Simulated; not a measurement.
# C₂H₉AlOSi: single points with varied inputs, part 2 of 2

Gaussian basis; the settings change from run to run. Earlier steps stand in the parts before.

## 6. wB97M-V/6-31G

Options: unrestricted orbitals.

in.yaml

```yaml
crystal:
  periodic: [false, false, false]
  atoms:
    - {symbol: C, position_ang: [-1.533897, -0.331087, 1.750147]}
    - {symbol: Si, position_ang: [0.310156, -0.024169, 1.503811]}
    - {symbol: Al, position_ang: [0.969052, 0.251369, -0.854063]}
    - {symbol: C, position_ang: [-0.206394, -0.054624, -2.375210]}
    - {symbol: O, position_ang: [2.561976, 0.736420, -1.215614]}
    - {symbol: H, position_ang: [-2.121975, 0.507180, 1.369836]}
    - {symbol: H, position_ang: [-1.852027, -1.230565, 1.218283]}
    - {symbol: H, position_ang: [-1.771055, -0.460018, 2.808319]}
    - {symbol: H, position_ang: [1.071234, -1.162300, 2.108140]}
    - {symbol: H, position_ang: [0.711206, 1.179983, 2.296033]}
    - {symbol: H, position_ang: [-0.590349, -1.080238, -2.377713]}
    - {symbol: H, position_ang: [0.305100, 0.118255, -3.325175]}
    - {symbol: H, position_ang: [-1.081266, 0.603013, -2.335989]}
    - {symbol: H, position_ang: [3.215338, 0.917581, -0.542006]}
basis:
  gaussian: {orbitals: 6-31G}
magnetization: {spin_polarized: true, initial_magnetization: 0}
hamiltonian: {xc: {name: wB97M-V}}
```

Started as:

```
dft run in.yaml --threads 4 --pin off --events-out ev --progress --plain --max-ram 10444MiB
```

Log, shortened:

```text
Functional definition: wB97M-V
  name "wB97M-V"
  cite "Mardirossian & Head-Gordon, J. Chem. Phys. 144, 214110 (2016) doi:10.1063/1.4952647"
  cite "Becke, J. Chem. Phys. 107, 8554 (1997) doi:10.1063/1.475007"
  cite "Vydrov & Van Voorhis, J. Chem. Phys. 133, 244103 (2010) doi:10.1063/1.3521275"
  # Of w^i u^j: cxij and so on, Table III.
[...]
  gx(w, u) = 1 - cx + cx01*u + cx10*w
  gss(w, u) = css00 + css04*u^4 + css10*w + css20*w^2 + css43*w^4*u^3
  gos(w, u) = cos00 + cos10*w + (cos20 + cos21*u)*w^2 + (cos60 + cos61*u)*w^6
[...]
      + integral(e_c_pw_mod_opposite_spin*gos(b97_w_opposite, b97_u_opposite)) + vv10(b, c)
896 factors; integrals over basis functions are off by at most 2.3e-4 eV
367 factors; integrals over basis functions are off by at most 4.0e-6 eV
[...]
mean field -18737.74133647 eV, -688.5992932182 hartree, gradient 6.7e-5 eV, S^2 0.000000; 0 other end points of the search recorded, 0 dependent functions left out
reference -18737.74139310 eV, -688.5992952991 hartree; 28, 28 occupied and 43, 43 virtual orbitals, 896 factors
Total energy: -18737.74139310 eV, -688.5992952991 hartree
```

Run time: 7.5 s. Hardware: 4 threads of Intel Xeon Platinum 8259CL at 2.50GHz, shared host; peak memory 0.65 GiB.

⟨S²⟩ 0.000.

## 7. RPBE/def2-SVP

This run has charge +1, multiplicity 2, restricted open-shell orbitals.

in.yaml: that of step 6 with these lines changed.

```diff
@@ -18,4 +18,5 @@
 basis:
-  gaussian: {orbitals: 6-31G}
-magnetization: {spin_polarized: true, initial_magnetization: 0}
-hamiltonian: {xc: {name: wB97M-V}}
+  gaussian: {orbitals: def2-SVP}
+total_charge: 1
+magnetization: {spin_polarized: false, initial_magnetization: 1}
+hamiltonian: {xc: {name: RPBE}}
```

The command is unchanged.

Log, shortened:

```text
Functional definition: RPBE
  name "RPBE"
  cite "Hammer, Hansen & Nørskov, Phys. Rev. B 59, 7413 (1999) doi:10.1103/PhysRevB.59.7413"
  cite "Perdew, Burke & Ernzerhof, Phys. Rev. Lett. 77, 3865 (1996) doi:10.1103/PhysRevLett.77.3865"
[...]
1370 factors; their error is unknown
[...]
mean field -18726.53568599 eV, -688.1874931584 hartree, gradient 2.8e-5 eV, S^2 0.750000; 5 other end points of the search recorded, 0 dependent functions left out
reference -18726.53573208 eV, -688.1874948520 hartree; 28, 27 occupied and 95, 96 virtual orbitals, 1370 factors
Total energy: -18726.53573208 eV, -688.1874948520 hartree
```

It took 7.5 s on 4 threads of Intel Xeon Platinum 8259CL at 2.50GHz, shared host; peak memory 0.65 GiB.

## 8. wB97X/aug-cc-pVTZ

This run has density fitting with cc-pVTZ-jkfit.

in.yaml: that of step 7 with these lines changed.

```diff
@@ -18,5 +18,4 @@
 basis:
-  gaussian: {orbitals: def2-SVP}
-total_charge: 1
-magnetization: {spin_polarized: false, initial_magnetization: 1}
-hamiltonian: {xc: {name: RPBE}}
+  gaussian: {orbitals: aug-cc-pVTZ, fitting: {mean_field: cc-pVTZ-jkfit}}
+hamiltonian: {xc: {name: wB97X}}
+output: {forces: true}
```

Same command.

Log, shortened:

```text
Functional definition: wB97X
  name "wB97X"
  cite "Chai & Head-Gordon, J. Chem. Phys. 128, 084106 (2008) doi:10.1063/1.2834918"
  cite "Becke, J. Chem. Phys. 107, 8554 (1997) doi:10.1063/1.475007"
[...]
  # The coefficients of nought are those of the uniform gas.
[...]
      + exact_x_lr(omega)
[...]
      + integral(e_c_pw_opposite_spin*poly(b97_u_opposite, 1, cos1, cos2, cos3, cos4))
749 factors; integrals over basis functions are off by at most 7.3e-1 eV
749 factors; integrals over basis functions are off by at most 2.2e-2 eV
[...]
mean field -18745.41001955 eV, -688.8811121230 hartree, gradient 5.3e-5 eV, S^2 0.000000; 0 other end points of the search recorded, 0 dependent functions left out
[...]
reference -18745.40995474 eV, -688.8811097416 hartree; 28, 28 occupied and 417, 417 virtual orbitals, 749 factors
Total energy: -18745.40995474 eV, -688.8811097416 hartree
[...]
Atom 4 at     2.561976     0.736420    -1.215614 Å, force     0.271235     0.079667     0.077759 eV/Å
Atom 5 at    -2.121975     0.507180     1.369836 Å, force     0.025425    -0.056335     0.027757 eV/Å
Atom 6 at    -1.852027    -1.230565     1.218283 Å, force     0.008182     0.054947     0.036817 eV/Å
Atom 7 at    -1.771055    -0.460018     2.808319 Å, force     0.005336     0.007358    -0.078904 eV/Å
Atom 8 at     1.071234    -1.162300     2.108140 Å, force    -0.014832     0.021541    -0.013339 eV/Å
Atom 9 at     0.711206     1.179983     2.296033 Å, force    -0.006963    -0.021618    -0.017707 eV/Å
Atom 10 at    -0.590349    -1.080238    -2.377713 Å, force     0.021677     0.069653    -0.011914 eV/Å
Atom 11 at     0.305100     0.118255    -3.325175 Å, force    -0.049505    -0.015642     0.057432 eV/Å
Atom 12 at    -1.081266     0.603013    -2.335989 Å, force     0.055331    -0.046721    -0.014904 eV/Å
Atom 13 at     3.215338     0.917581    -0.542006 Å, force    -0.022990    -0.004237    -0.103170 eV/Å
Dipole moment:    -0.172519    -0.030234     0.120075 e Å
```

Run time: 22 s. Hardware: 4 threads of Intel Xeon Platinum 8259CL at 2.50GHz, shared host; peak memory 2.1 GiB.

Largest force 0.293 eV/Å, dipole 1.02 D.

## 9. LC-wPBE/def2-TZVPD

Options: a point charge of 1.00 e beside it.

in.yaml: that of step 8 with these lines changed.

```diff
@@ -18,4 +18,4 @@
 basis:
-  gaussian: {orbitals: aug-cc-pVTZ, fitting: {mean_field: cc-pVTZ-jkfit}}
-hamiltonian: {xc: {name: wB97X}}
+  gaussian: {orbitals: def2-TZVPD, point_charges: [{charge: 1.00, position_ang: [6.133, -0.990, 0.532]}]}
+hamiltonian: {xc: {name: LC-wPBE}}
 output: {forces: true}
```

Same command.

Log, shortened:

```text
Functional definition: LC-wPBE
  name "LC-wPBE"
  cite "Vydrov & Scuseria, J. Chem. Phys. 125, 234109 (2006) doi:10.1063/1.2409292"
  cite "Heyd & Scuseria, J. Chem. Phys. 120, 7274 (2004) doi:10.1063/1.1668634"
  cite "Ernzerhof & Perdew, J. Chem. Phys. 109, 3313 (1998) doi:10.1063/1.476928"
  cite "Perdew, Burke & Ernzerhof, Phys. Rev. Lett. 77, 3865 (1996) doi:10.1103/PhysRevLett.77.3865"
  parent pbe
[...]
1530 factors; their error is unknown
793 factors; integrals over basis functions are off by at most 1.9e-5 eV
[...]
mean field -18739.54091674 eV, -688.6654265733 hartree, gradient 1.2e-5 eV, S^2 0.000000; 0 other end points of the search recorded, 0 dependent functions left out
[...]
reference -18739.54091676 eV, -688.6654265737 hartree; 28, 28 occupied and 253, 253 virtual orbitals, 1530 factors
Total energy: -18739.54091676 eV, -688.6654265737 hartree
[...]
Atom 4 at     2.561976     0.736420    -1.215614 Å, force     0.727088    -0.170974     0.058960 eV/Å
Atom 5 at    -2.121975     0.507180     1.369836 Å, force     0.040352    -0.043126     0.026377 eV/Å
Atom 6 at    -1.852027    -1.230565     1.218283 Å, force     0.006184     0.047428     0.034881 eV/Å
Atom 7 at    -1.771055    -0.460018     2.808319 Å, force     0.043240     0.016357    -0.067217 eV/Å
Atom 8 at     1.071234    -1.162300     2.108140 Å, force     0.039854     0.026318    -0.021252 eV/Å
Atom 9 at     0.711206     1.179983     2.296033 Å, force     0.040196    -0.082143    -0.068643 eV/Å
Atom 10 at    -0.590349    -1.080238    -2.377713 Å, force     0.021759     0.065197    -0.006111 eV/Å
Atom 11 at     0.305100     0.118255    -3.325175 Å, force    -0.056850    -0.008565     0.039460 eV/Å
Atom 12 at    -1.081266     0.603013    -2.335989 Å, force     0.073006    -0.039557     0.000426 eV/Å
Atom 13 at     3.215338     0.917581    -0.542006 Å, force    -0.224228     0.252702    -0.012719 eV/Å
Dipole moment:    -0.505237     0.019421     0.093185 e Å
```

Wall time 6.5 s (4 threads of Intel Xeon Platinum 8259CL at 2.50GHz, shared host); peak memory 0.78 GiB.

Largest force 0.819 eV/Å, dipole 2.47 D.

## 10. BLYP/def2-SVPD

This run has unrestricted orbitals, coordinates scaled by 0.92, D3(BJ) dispersion.

in.yaml

```yaml
crystal:
  periodic: [false, false, false]
  atoms:
    - {symbol: C, position_ang: [-1.411185, -0.304600, 1.610135]}
    - {symbol: Si, position_ang: [0.285344, -0.022235, 1.383506]}
    - {symbol: Al, position_ang: [0.891528, 0.231260, -0.785738]}
    - {symbol: C, position_ang: [-0.189883, -0.050254, -2.185193]}
    - {symbol: O, position_ang: [2.357018, 0.677507, -1.118365]}
    - {symbol: H, position_ang: [-1.952217, 0.466606, 1.260249]}
    - {symbol: H, position_ang: [-1.703865, -1.132119, 1.120820]}
    - {symbol: H, position_ang: [-1.629370, -0.423217, 2.583653]}
    - {symbol: H, position_ang: [0.985536, -1.069316, 1.939489]}
    - {symbol: H, position_ang: [0.654309, 1.085584, 2.112350]}
    - {symbol: H, position_ang: [-0.543121, -0.993819, -2.187496]}
    - {symbol: H, position_ang: [0.280692, 0.108794, -3.059161]}
    - {symbol: H, position_ang: [-0.994764, 0.554772, -2.149110]}
    - {symbol: H, position_ang: [2.958111, 0.844175, -0.498646]}
basis:
  gaussian: {orbitals: def2-SVPD}
magnetization: {spin_polarized: true, initial_magnetization: 0}
hamiltonian: {xc: {name: BLYP}, dispersion: d3bj}
output: {forces: true}
```

The command is unchanged.

Log, shortened:

```text
Functional definition: BLYP
  name "BLYP"
  cite "Becke, Phys. Rev. A 38, 3098 (1988) doi:10.1103/PhysRevA.38.3098"
  cite "Lee, Yang & Parr, Phys. Rev. B 37, 785 (1988) doi:10.1103/PhysRevB.37.785"
[...]
1556 factors; their error is unknown
[...]
mean field -18731.58000565 eV, -688.3728684867 hartree, gradient 5.9e-5 eV, S^2 0.000000; 0 other end points of the search recorded, 0 dependent functions left out
[...]
reference -18731.58046152 eV, -688.3728852396 hartree; 28, 28 occupied and 155, 155 virtual orbitals, 1556 factors
Total energy: -18732.22886967 eV, -688.3967137998 hartree
Atom 0 at    -1.411185    -0.304600     1.610135 Å, force     0.285679     0.044524     0.012042 eV/Å
Atom 1 at     0.285344    -0.022235     1.383506 Å, force     1.348175     0.323312    -1.081564 eV/Å
Atom 2 at     0.891528     0.231260    -0.785738 Å, force    -3.568367    -1.116714     1.752106 eV/Å
[...]
Atom 4 at     2.357018     0.677507    -1.118365 Å, force     2.011505     0.716068    -5.218221 eV/Å
Atom 5 at    -1.952217     0.466606     1.260249 Å, force    -2.394602     3.278841    -1.494190 eV/Å
Atom 6 at    -1.703865    -1.132119     1.120820 Å, force    -1.334180    -3.547669    -2.088955 eV/Å
Atom 7 at    -1.629370    -0.423217     2.583653 Å, force    -1.019142    -0.522865     4.172076 eV/Å
Atom 8 at     0.985536    -1.069316     1.939489 Å, force     1.566376    -2.244188     1.209091 eV/Å
Atom 9 at     0.654309     1.085584     2.112350 Å, force     0.855408     2.392321     1.589269 eV/Å
Atom 10 at    -0.543121    -0.993819    -2.187496 Å, force    -1.546947    -3.996535    -0.028694 eV/Å
Atom 11 at     0.280692     0.108794    -3.059161 Å, force     2.016324     0.680911    -3.757843 eV/Å
Atom 12 at    -0.994764     0.554772    -2.149110 Å, force    -3.451395     2.537584     0.130466 eV/Å
Atom 13 at     2.958111     0.844175    -0.498646 Å, force     4.568040     1.280639     4.040222 eV/Å
Dipole moment:    -0.151173    -0.020981     0.103415 e Å
```

It took 4.9 s on 4 threads of Intel Xeon Platinum 8259CL at 2.50GHz, shared host; peak memory 0.65 GiB.

Largest force 6.231 eV/Å, dipole 0.89 D, ⟨S²⟩ 0.000.

## 11. All runs side by side

| level | charge | multiplicity | geometry | functions | energy (eV) | time |
| --- | --- | --- | --- | --- | --- | --- |
| B97M-V/pcseg-2 | 0 | 1 | shaken | 284 | -18735.944 | 11 s |
| r2SCAN0/def2-SVP | 0 | 1 | shaken | 123 | -18731.807 | 3.5 s |
| r2SCAN0/6-31G* | 0 | 1 | relaxed | 101 | -18738.560 | 13 s |
| B3LYP5/aug-pcseg-2 | 0 | 3 | relaxed | 445 | -18738.861 | 35 s |
| wB97M-V/6-31G | 0 | 1 | relaxed | 71 | -18737.741 | 7.5 s |
| RPBE/def2-SVP | 1 | 2 | relaxed | 123 | -18726.536 | 7.5 s |
| wB97X/aug-cc-pVTZ | 0 | 1 | relaxed | 445 | -18745.410 | 22 s |
| LC-wPBE/def2-TZVPD | 0 | 1 | relaxed, point charge | 281 | -18739.541 | 6.5 s |
| BLYP/def2-SVPD | 0 | 1 | scaled | 183 | -18732.229 | 4.9 s |

## 12. Outcome

What follows sums up all 2 parts.

| quantity | value |
| --- | --- |
| runs | 9 |
| quickest | r2SCAN0/def2-SVP, 3.5 s |
| slowest | B3LYP5/aug-pcseg-2, 35 s |
| spread of total energies, same state and geometry | 7.7 eV |
| dipole, same state and geometry | 0.89 to 1.02 D |

In words: Run time spans a factor of 10, from r2SCAN0/def2-SVP to B3LYP5/aug-pcseg-2. The jobs differ in tasks and options as well as level. Total energies at one charge and spin differ by 8 eV between levels, so only differences within one level mean anything. At the PBE0-D4/def2-TZVP geometry and in the same state, runs without warnings or point charges leave forces up to 0.29 eV/Å (wB97X/aug-cc-pVTZ), against 6.2 eV/Å where the atoms were moved.
